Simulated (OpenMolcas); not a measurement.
# Ru³⁺ among point charges: CASSCF and CASPT2 levels and susceptibility, part 2 of 2

Aim: the splitting of the states of Ru³⁺ in the field of 6 point charges, its lowest levels with spin-orbit coupling and its magnetic susceptibility.

OpenMolcas 26.06; ANO-RCC-VDZP, DKH2, active space 5 electrons in 5 orbitals (4d), orbitals: per spin and parity. Surroundings: 6 point charges of -0.85 e arranged as an octahedron (Oh), 1.95 Å from the ion. Earlier steps stand in the parts before.

## 7. CASPT2: IPEA 0.25, imaginary shift 0.1 (closed shells correlated: 4s 4p)

Input file a.inp:

```
>>> COPY JOB001 $Project.JobIph
&CASPT2
Multistate=1 1
Frozen=8 6
IPEA=0.25
Imaginary=0.1
MaxIter=60
WThr=0.0 0.3 0.05
PrWF=0.5
NoMix
>>> COPY JOB002 $Project.JobIph
&CASPT2
Multistate=24 1 2 3 4 5 6 7 8 9 10 11 12 13 14 15 16 17 18 19 20 21 22
23 24
NoMult
Frozen=8 6
IPEA=0.25
Imaginary=0.1
MaxIter=60
WThr=0.0 0.3 0.05
PrWF=0.5
NoMix
>>> COPY JOB003 $Project.JobIph
&CASPT2
Multistate=75 1 2 3 4 5 6 7 8 9 10 11 12 13 14 15 16 17 18 19 20 21 22
23 24 25 26 27 28 29 30 31 32 33 34 35 36 37 38 39 40 41 42 43 44 45 46
47 48 49 50 51 52 53 54 55 56 57 58 59 60 61 62 63 64 65 66 67 68 69 70
71 72 73 74 75
NoMult
Frozen=8 6
IPEA=0.25
Imaginary=0.1
MaxIter=60
WThr=0.0 0.3 0.05
PrWF=0.5
NoMix
```

Command:

```console
$ OMP_NUM_THREADS=1 MOLCAS_MEM=1689 MOLCAS_PROJECT=a pymolcas a.inp > a.log
```

The log of the run:

```text
Orbital specifications:
      -----------------------

      Symmetry species                           1   2
                                                ag  au
      Frozen orbitals                            8   6
      Inactive orbitals                          1   3
      Active orbitals                            5   0
      Secondary orbitals                         7  13
      Deleted orbitals                           0   0
      Number of basis functions                 21  22
Type of calculation                        SS-CASPT2
      Fock operator                              state-specific
      IPEA shift                                 0.25
      Real shift                                 0.00
      Imaginary shift                            0.10
      The input orbitals will be transformed to quasi-canonical
Reference energy:       -4529.7335649833
      E2 (Non-variational):      -0.2463639052
      Shift correction:          -0.0001244701
      E2 (Variational):          -0.2464883753
      Total energy:           -4529.9800533586
      Residual norm:              0.0000002123
      Reference weight:           0.94933
      Contributions to the CASPT2 correlation energy
      Active & Virtual Only:         -0.0542126052
      One Inactive Excited:          -0.1234581494
      Two Inactive Excited:          -0.0686931507
::    CASPT2 Root  1     Total energy:  -4529.98005336
Orbital specifications:
      -----------------------

      Symmetry species                           1   2
                                                ag  au
      Frozen orbitals                            8   6
      Inactive orbitals                          1   3
      Active orbitals                            5   0
      Secondary orbitals                         7  13
      Deleted orbitals                           0   0
      Number of basis functions                 21  22
Type of calculation                        SS-CASPT2
      Fock operator                              state-specific
      IPEA shift                                 0.25
      Real shift                                 0.00
      Imaginary shift                            0.10
      The input orbitals will be transformed to quasi-canonical
Reference energy:       -4529.6230166821
      E2 (Non-variational):      -0.2558313608
      Shift correction:          -0.0001427651
      E2 (Variational):          -0.2559741259
      Total energy:           -4529.8789908079
      Residual norm:              0.0000001665
      Reference weight:           0.94685
      Contributions to the CASPT2 correlation energy
      Active & Virtual Only:         -0.0588293169
      One Inactive Excited:          -0.1254285977
      Two Inactive Excited:          -0.0715734462
Reference energy:       -4529.6230166821
      E2 (Non-variational):      -0.2558041646
      Shift correction:          -0.0001427023
      E2 (Variational):          -0.2559468669
      Total energy:           -4529.8789635490
      Residual norm:              0.0000001675
      Reference weight:           0.94686
      Contributions to the CASPT2 correlation energy
      Active & Virtual Only:         -0.0588206238
      One Inactive Excited:          -0.1254155974
      Two Inactive Excited:          -0.0715679434
::    CASPT2 Root  1     Total energy:  -4529.87899081
::    CASPT2 Root  2     Total energy:  -4529.87896355
::    CASPT2 Root  3     Total energy:  -4529.87796199
::    CASPT2 Root  4     Total energy:  -4529.87001619
::    CASPT2 Root  5     Total energy:  -4529.87002696
::    CASPT2 Root  6     Total energy:  -4529.86991079
::    CASPT2 Root  7     Total energy:  -4529.86631559
::    CASPT2 Root  8     Total energy:  -4529.86627046
::    CASPT2 Root  9     Total energy:  -4529.86515167
::    CASPT2 Root 10     Total energy:  -4529.84977269
::    CASPT2 Root 11     Total energy:  -4529.84976927
::    CASPT2 Root 12     Total energy:  -4529.84967981
::    CASPT2 Root 13     Total energy:  -4529.84446734
::    CASPT2 Root 14     Total energy:  -4529.84439634
::    CASPT2 Root 15     Total energy:  -4529.83457203
::    CASPT2 Root 16     Total energy:  -4529.83507407
::    CASPT2 Root 17     Total energy:  -4529.83510573
::    CASPT2 Root 18     Total energy:  -4529.79485437
::    CASPT2 Root 19     Total energy:  -4529.79485790
::    CASPT2 Root 20     Total energy:  -4529.79486982
::    CASPT2 Root 21     Total energy:  -4529.79277240
::    CASPT2 Root 22     Total energy:  -4529.78402237
::    CASPT2 Root 23     Total energy:  -4529.78405613
::    CASPT2 Root 24     Total energy:  -4529.78404011
Orbital specifications:
      -----------------------

      Symmetry species                           1   2
                                                ag  au
      Frozen orbitals                            8   6
      Inactive orbitals                          1   3
      Active orbitals                            5   0
      Secondary orbitals                         7  13
      Deleted orbitals                           0   0
      Number of basis functions                 21  22
Type of calculation                        SS-CASPT2
      Fock operator                              state-specific
      IPEA shift                                 0.25
      Real shift                                 0.00
      Imaginary shift                            0.10
      The input orbitals will be transformed to quasi-canonical
Reference energy:       -4529.5773123439
      E2 (Non-variational):      -0.2558374802
      Shift correction:          -0.0001330020
      E2 (Variational):          -0.2559704822
      Total energy:           -4529.8332828261
      Residual norm:              0.0000008228
      Reference weight:           0.94760
      Contributions to the CASPT2 correlation energy
      Active & Virtual Only:         -0.0570124103
      One Inactive Excited:          -0.1291544653
      Two Inactive Excited:          -0.0696706046
Reference energy:       -4529.5773123439
      E2 (Non-variational):      -0.2558284314
      Shift correction:          -0.0001329951
      E2 (Variational):          -0.2559614265
      Total energy:           -4529.8332737704
      Residual norm:              0.0000008230
      Reference weight:           0.94760
      Contributions to the CASPT2 correlation energy
      Active & Virtual Only:         -0.0570131055
      One Inactive Excited:          -0.1291444220
      Two Inactive Excited:          -0.0696709040
::    CASPT2 Root  1     Total energy:  -4529.83328283
::    CASPT2 Root  2     Total energy:  -4529.83327377
::    CASPT2 Root  3     Total energy:  -4529.83326623
::    CASPT2 Root  4     Total energy:  -4529.82571900
::    CASPT2 Root  5     Total energy:  -4529.82306888
::    CASPT2 Root  6     Total energy:  -4529.82317788
::    CASPT2 Root  7     Total energy:  -4529.82257018
::    CASPT2 Root  8     Total energy:  -4529.82118669
::    CASPT2 Root  9     Total energy:  -4529.82102269
::    CASPT2 Root 10     Total energy:  -4529.82104855
::    CASPT2 Root 11     Total energy:  -4529.81697102
::    CASPT2 Root 12     Total energy:  -4529.81701231
::    CASPT2 Root 13     Total energy:  -4529.81216908
::    CASPT2 Root 14     Total energy:  -4529.80837447
::    CASPT2 Root 15     Total energy:  -4529.80858142
::    CASPT2 Root 16     Total energy:  -4529.80843230
::    CASPT2 Root 17     Total energy:  -4529.80698923
::    CASPT2 Root 18     Total energy:  -4529.80696787
::    CASPT2 Root 19     Total energy:  -4529.80053037
::    CASPT2 Root 20     Total energy:  -4529.80038210
::    CASPT2 Root 21     Total energy:  -4529.80052209
::    CASPT2 Root 22     Total energy:  -4529.79060136
::    CASPT2 Root 23     Total energy:  -4529.79092124
::    CASPT2 Root 24     Total energy:  -4529.79092758
::    CASPT2 Root 25     Total energy:  -4529.78311472
::    CASPT2 Root 26     Total energy:  -4529.78264941
::    CASPT2 Root 27     Total energy:  -4529.78270487
::    CASPT2 Root 28     Total energy:  -4529.78274444
::    CASPT2 Root 29     Total energy:  -4529.78204938
::    CASPT2 Root 30     Total energy:  -4529.78204968
```

Time for this run: 6.9 s (1 thread of Arm Neoverse V1, shared host).

SS-CASPT2: lowest energy less the reference's lowest, -0.2465 hartree; reference weights 0.937 to 0.949.

Spin-free states, with their symmetry labels:

| state | degeneracy | E (cm-1) | free-ion L (%) |
| --- | --- | --- | --- |
| 6A1 | 1 | 0 | S (100) |
| 4T1 | 3 | 22258 | G (72) |
| 4T2 | 3 | 24157 | G (96) |
| 4E | 2 | 24968 | G (100) |
| 4A1 | 1 | 25218 | G (100) |
| 4T2 | 3 | 28600 | D (92) |
| 4E | 2 | 29765 | D (100) |
| 4T1 | 3 | 31854 | P (73) |
| 2T2 | 3 | 32214 | I (57) |
| 2A2 | 1 | 33872 | I (77) |
| 2T1 | 3 | 34483 | I (82) |
| 2T2 | 3 | 34889 | I (81) |
| 2E | 2 | 35788 | I (91) |
| 2A1 | 1 | 36846 | I (100) |
| 2T2 | 3 | 37660 | D (43) |
| 2E | 2 | 37986 | D (71) |
| 2T1 | 3 | 39412 | F (62) |
| 4T1 | 3 | 40645 | F (98) |
| 4A2 | 1 | 41103 | F (100) |
| 2T2 | 3 | 41533 | G (37) |
| 4T2 | 3 | 43020 | F (90) |
| 2A2 | 1 | 43223 | F (78) |
| 2T1 | 3 | 43314 | H (75) |
| 2E | 2 | 43457 | G (64) |

With spin-orbit coupling:

```tsv
E (cm-1)	Degeneracy	Label	2S+1	g
0	2	Γ7	6	3.33 3.33 3.33
0	4	Γ8	6	
21770	2	Γ7	4	2.32 2.32 2.32
22060	4	Γ8	4	
22180	4	Γ8	4	
22460	2	Γ6	4	2.74 2.74 2.74
23650	2	Γ7	4	1.85 1.85 1.85
23970	4	Γ8	4	
24340	2	Γ6	4	4.35 4.35 4.35
24400	4	Γ8	4	
24900	2	Γ7	4	2.26 2.26 2.26
24920	4	Γ8	4	
25030	2	Γ6	4	1.04 1.04 1.04
25210	4	Γ8	4	
27750	4	Γ8	4	
28150	2	Γ6	4	2.22 2.22 2.22
28610	4	Γ8	4	
29010	2	Γ7	4	0.75 0.75 0.75
29320	2	Γ7	4	2.61 2.61 2.61
29340	4	Γ8	4	
29760	2	Γ6	4	0.99 0.99 0.99
31250	2	Γ7	2	2.94 2.94 2.94
32060	4	Γ8	4	
32270	2	Γ6	4	2.53 2.53 2.53
```

Powder χT (cm³ K/mol): 4.37 at 2 K, 4.37 at 5 K, 4.37 at 10 K, 4.37 at 20 K, 4.37 at 50 K, 4.37 at 100 K, 4.37 at 150 K, 4.37 at 200 K, 4.37 at 250 K, 4.37 at 300 K.

A ligand-field fit to the states below 45000 cm-1 gives 10Dq = 4638 cm-1, B = 737 cm-1 and C = 3414 cm-1 (C/B = 4.63), with a deviation of 541 cm-1.

## 8. The methods side by side

A. CASSCF
B. SS-CASPT2, IPEA 0.25, imaginary shift 0.1 (closed shells correlated: 4s 4p)

| method | ground state | first gap with spin-orbit (cm-1) | χT at 300 K |
| --- | --- | --- | --- |
| A | 6A1 | 0.2 | 4.37 |
| B | 6A1 | 0.2 | 4.37 |

## 9. Summary of results

The summary covers parts 1 to 2.

```
                 quantity                                                                        value
                   method  SS-CASPT2, IPEA 0.25, imaginary shift 0.1 (closed shells correlated: 4s 4p)
   spin-free ground state                                              6A1, 1-fold in its orbital part
             lowest level                                              2-fold Γ7, g = 3.33, 3.33, 3.33
               next level                                                                     0.2 cm⁻¹
              χT at 300 K                                                               4.37 cm³ K/mol
effective moment at 300 K                                                                      5.91 μB
```

Cost by method:

| method | time of its own steps | time with the reference |
| --- | --- | --- |
| A. CASSCF | 26 s | 26 s |
| B. SS-CASPT2, IPEA 0.25, imaginary shift 0.1, +4s 4p | 6.9 s | 33 s |

Times are of one thread on a shared host.

What this shows: The spin-free ground state (6A1) comes to 100 % from free-ion S terms and keeps the highest spin of the shell. χT at 300 K is 4.37, against 4.39 cm³ K/mol for the spin alone, as a half-filled shell (L = 0) has no orbital moment. An active space of the d shell alone favours high spin; real ions in strong fields can be low spin. A ligand-field fit to the states below 45000 cm-1 gives 10Dq = 4638 cm-1, B = 737 cm-1 and C = 3414 cm-1 (C/B = 4.63), with a deviation of 541 cm-1. CASPT2 does not keep the components of a term degenerate, and the means are used. The field of point charges can differ much from that of real complexes. With metal d orbitals alone active, the gaps between spin states are rough; where two lie within a few thousand cm-1, their order is open. Point charges carry no covalency, so the field is a model and not that of real ligands.
